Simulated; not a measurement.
# Rb2AlTlBr6 (Fm-3m): relaxation of cell and ions from a Python script

Wanted for Rb2AlTlBr6 (Fm-3m): a relaxation of cell and ions.

All numbers are computed with the Python package of the program. Level of theory: DFT LDA, plane waves, PAW.

### 1 The structure

The structure is cubic, space group Fm-3m (No. 225). Conventional cell: a = 11.406 Å, b = 11.406 Å, c = 11.406 Å, α = 90.00°, β = 90.00°, γ = 90.00°. Rb (site symmetry -43m) is surrounded by 12 Br at 4.05 Å. Around Al (site symmetry m-3m) lie 6 Br at 2.53 Å. Around Tl (site symmetry m-3m) lie 6 Br at 3.17 Å. Br (site symmetry 4mm) is surrounded by 1 Al at 2.53 Å and 1 Tl at 3.17 Å.

No structure file is read: the coordinates are typed or built in the script.

### 2 The code

Input file run_vcrelax.py:

```python
'''Variable-cell relaxation of Rb2AlTlBr6.'''

from pathlib import Path
import logging
import sys

import dft as az
from ase import Atoms
from ase.data import atomic_numbers
from ase.neighborlist import neighbor_list
import numpy as np
import spglib

logging.basicConfig(stream=sys.stdout, format='%(levelname)s %(message)s')
log = logging.getLogger('rb2altlbr6')
log.setLevel(logging.INFO)

def edges_and_angles(cell):
    cell = np.asarray(cell)
    a, b, c = np.linalg.norm(cell, axis=1)
    cosines = cell[1] @ cell[2] / (b * c), cell[0] @ cell[2] / (a * c), cell[0] @ cell[1] / (a * b)
    return (a, b, c, *np.degrees(np.arccos(cosines)))

rb2altlbr6 = (
    az.Lattice.fcc(11.406438)
    .space_group(225)
    .atom('Rb', [0.25, 0.25, 0.75])
    .atom('Al', [0.0, 0.0, 0.0])
    .atom('Tl', [0.5, 0.0, 0.0])
    .atom('Br', [0.221834, 0.0, 0.0])
    .primitive()
)

# only the volume may change
model = (
    rb2altlbr6.calculation()
    .occupations('methfessel_paxton', width=0.02)
    .kpoints(4)
    .functional('lda')
    .relax(force_tolerance=0.02, fix_cell=['shape'], stress_tolerance=0.05)  # relax until the tolerances are met
    .potential_components()
)
steps = []


def follow(event):
    if event['event'] != 'relax_step':
        return
    row = event['data']
    steps.append(row)
    log.info(f'step {row["step"]:3d}  E = {row["lagrangian_ev"]:.5f} eV  largest force component = {row["allowed_force_max_ev_ang"]:.4f} eV/A  P = {row["pressure_gpa"]:.3f} GPa')


done = model.session().plan(threads=1).execute(on_event=follow)
r = done.report

first, last = steps[0], steps[-1]
symbols = [site.symbol for site in done.lattice.sites]
log.info(f'energy gained {first["lagrangian_ev"] - last["lagrangian_ev"]:.4f} eV in {len(steps) - 1} steps')
for label, vectors in (('before', first['cell_ang']), ('after', done.lattice.cell_ang)):
    print(label, 'a b c (A) {:.4f} {:.4f} {:.4f}  angles {:.2f} {:.2f} {:.2f}'.format(*edges_and_angles(vectors)), f' V = {abs(np.linalg.det(vectors)):.3f} A^3')
print('final stress xx yy zz (GPa, compression positive):', np.round(np.diag(r['stress_gpa']), 3) + 0.0)

fractions = [site.position_frac for site in done.lattice.sites]
numbers = [atomic_numbers[s] for s in symbols]
for tolerance in (1e-3, 1e-2, 1e-1):
    print(f'space group at {tolerance} A:', spglib.get_spacegroup((done.lattice.cell_ang, fractions, numbers), symprec=tolerance))

final = Atoms(symbols, positions=last['positions_ang'], cell=done.lattice.cell_ang, pbc=True)
i, j, d = neighbor_list('ijd', final, 4.5)
log.info('neighbours within 1.2 times the shortest distance of each atom (A)')
for atom in range(len(final)):
    near = [m for m in np.argsort(d) if i[m] == atom]
    shell = [m for m in near if d[m] < 1.2 * d[near[0]]]
    print(f'{symbols[atom]}{atom} ({len(shell)}):', ', '.join(f'{symbols[j[m]]} {d[m]:.3f}' for m in shell))

energy = r['free_energy_ev']
log.info('F of the Rb2AlTlBr6 cell: {:.6f} eV = {:.6f} Ry = {:.6f} Ha'.format(energy, energy / 13.605693, energy / 27.211386))
log.info('Fermi level {:.4f} eV, {} k-points, {} symmetry operations'.format(r['fermi_energy_ev'], r['n_kpoints'], r['n_symmetry_ops']))

folder = Path(done.write_results('parts'))
text = (folder / 'v_comp_z.tsv').read_text().splitlines()
rows = np.array([line.split() for line in text if not line.startswith('#')], dtype=float)
print(text[0])
print(np.array2string(rows[:: max(len(rows) // 12, 1)], precision=3, suppress_small=True))

log.info('energy terms (eV)')
for term, value in r['components'].items():
    if abs(value) > 1e-9:
        log.info(f'  {term:26s} {value:16.5f}')
```

### 3 The run

Run with:

```
python run_vcrelax.py
```

What it wrote:

```text
DeckWarning: basis.ecutwfc = 420 eV, auto-derived from the records' recommended cutoffs: set by Rb (normal level)
INFO step   1  E = -34176.44782 eV  largest force component = 0.1029 eV/A  P = -2.384 GPa
INFO step   2  E = -34176.75117 eV  largest force component = 0.0112 eV/A  P = -1.190 GPa
INFO step   3  E = -34176.80249 eV  largest force component = 0.2021 eV/A  P = 0.494 GPa
INFO step   4  E = -34176.82749 eV  largest force component = 0.0933 eV/A  P = 0.058 GPa
INFO step   5  E = -34176.83003 eV  largest force component = 0.0036 eV/A  P = -0.006 GPa
INFO step   6  E = -34176.82451 eV  largest force component = 0.0035 eV/A  P = -0.009 GPa
INFO energy gained 0.3767 eV in 5 steps
before a b c (A) 8.0656 8.0656 8.0656  angles 60.00 60.00 60.00  V = 371.014 A^3
after a b c (A) 7.7191 7.7191 7.7191  angles 60.00 60.00 60.00  V = 325.231 A^3
final stress xx yy zz (GPa, compression positive): [-0.009 -0.009 -0.009]
space group at 0.001 A: Fm-3m (225)
space group at 0.01 A: Fm-3m (225)
space group at 0.1 A: Fm-3m (225)
INFO neighbours within 1.2 times the shortest distance of each atom (A)
Rb0 (12): Br 3.868, Br 3.868, Br 3.868, Br 3.868, Br 3.868, Br 3.868, Br 3.868, Br 3.868, Br 3.868, Br 3.868, Br 3.868, Br 3.868
Rb1 (12): Br 3.868, Br 3.868, Br 3.868, Br 3.868, Br 3.868, Br 3.868, Br 3.868, Br 3.868, Br 3.868, Br 3.868, Br 3.868, Br 3.868
Al2 (6): Br 2.469, Br 2.469, Br 2.469, Br 2.469, Br 2.469, Br 2.469
Tl3 (6): Br 2.989, Br 2.989, Br 2.989, Br 2.989, Br 2.989, Br 2.989
Br4 (1): Al 2.469
Br5 (1): Al 2.469
Br6 (1): Al 2.469
Br7 (1): Al 2.469
Br8 (1): Al 2.469
Br9 (1): Al 2.469
INFO F of the Rb2AlTlBr6 cell: -34176.824506 eV = -2511.950292 Ry = -1255.975146 Ha
INFO Fermi level 4.4063 eV, 8 k-points, 48 symmetry operations
# z_ang	v_loc[eV]	v_h[eV]	v_xc[eV]
[[  0.     16.542 -10.277  -6.782]
 [  0.572  12.619  -7.196  -7.56 ]
 [  1.144   0.494  -0.324  -9.462]
 [  1.715 -10.252   4.731 -11.175]
 [  2.287  -7.436   5.212 -10.067]
 [  2.859   2.356   2.286  -8.322]
 [  3.431   4.666   0.383  -7.152]
 [  4.003   4.768   0.204  -6.897]
 [  4.574   4.079   1.019  -7.633]
 [  5.146  -1.922   3.913  -9.148]
 [  5.718 -10.719   5.56  -10.921]
 [  6.29   -6.143   2.718 -10.557]
 [  6.861   7.522  -3.897  -8.416]
 [  7.433  15.533  -9.472  -6.987]]
INFO energy terms (eV)
INFO   e_band                           -333.65838
INFO   e_kinetic                        1550.20612
INFO   e_local                         -3733.11438
INFO   e_nonlocal                       1118.00493
INFO   e_hartree                        1119.22240
INFO   e_xc                            -2097.69172
INFO   e_vxc                           -1079.11675
INFO   e_paw                          -28320.52725
INFO   e_vpaw                           -428.08315
INFO   e_augmentation_tail                 0.00002
INFO   e_ewald                         -3814.62036
INFO   e_core_change                       1.69574
```

(Warnings from the package without file and line.)

It took 48 s on 1 thread of Arm Neoverse V2, shared host; peak memory 0.65 GiB.

A comment line of the script is reworded here; the code is as run.

### 4 Size and end state of the run

The report of the run holds:

| item | value |
| --- | --- |
| SCF cycles in all | 33 |
| k-points solved | 8 |
| plane waves | 6375 |
| bands | 48 |
| valence electrons | 76 |
| free energy (eV) | -34176.82451 |
| Fermi level (eV) | 4.406 |
| lowest empty less highest filled level on the mesh, by band count (eV) | 2.275 |
| pressure (GPa; positive when compressed) | -0.01 |

### 5 The relaxation, step by step

The steps of the relaxation:

| step | E - E(step 1) (eV/cell) | largest force component (eV/Å) | pressure (GPa) | volume (Å³) |
| --- | --- | --- | --- | --- |
| 1 | 0.0000 | 0.1029 | -2.38 | 371.01 |
| 2 | -0.3033 | 0.0112 | -1.19 | 344.28 |
| 3 | -0.3547 | 0.2021 | 0.49 | 316.78 |
| 4 | -0.3797 | 0.0933 | 0.06 | 325.85 |
| 5 | -0.3822 | 0.0036 | -0.01 | 325.23 |
| 6 | -0.3767 | 0.0035 | -0.01 | 325.23 |

Step 1 is the start. Step 6 repeats the geometry before it on a plane-wave basis chosen anew for that cell, so its energy need not be comparable with the rows above.

Lengths and angles in the start's conventional setting:

|  | before | after | change |
| --- | --- | --- | --- |
| a (Å) | 11.406 | 10.917 | -4.3 % |
| b (Å) | 11.406 | 10.917 | -4.3 % |
| c (Å) | 11.406 | 10.917 | -4.3 % |
| volume (Å³/atom) | 37.10 | 32.52 | -12.3 % |
| shortest distance (Å) | 2.530 | 2.469 | -2.4 % |
| space group (0.01 Å) | Fm-3m | Fm-3m | same |

The run keeps the 48 symmetry operations of the start, so it could not have lowered the symmetry.

(Continued in part 2 of 2.)
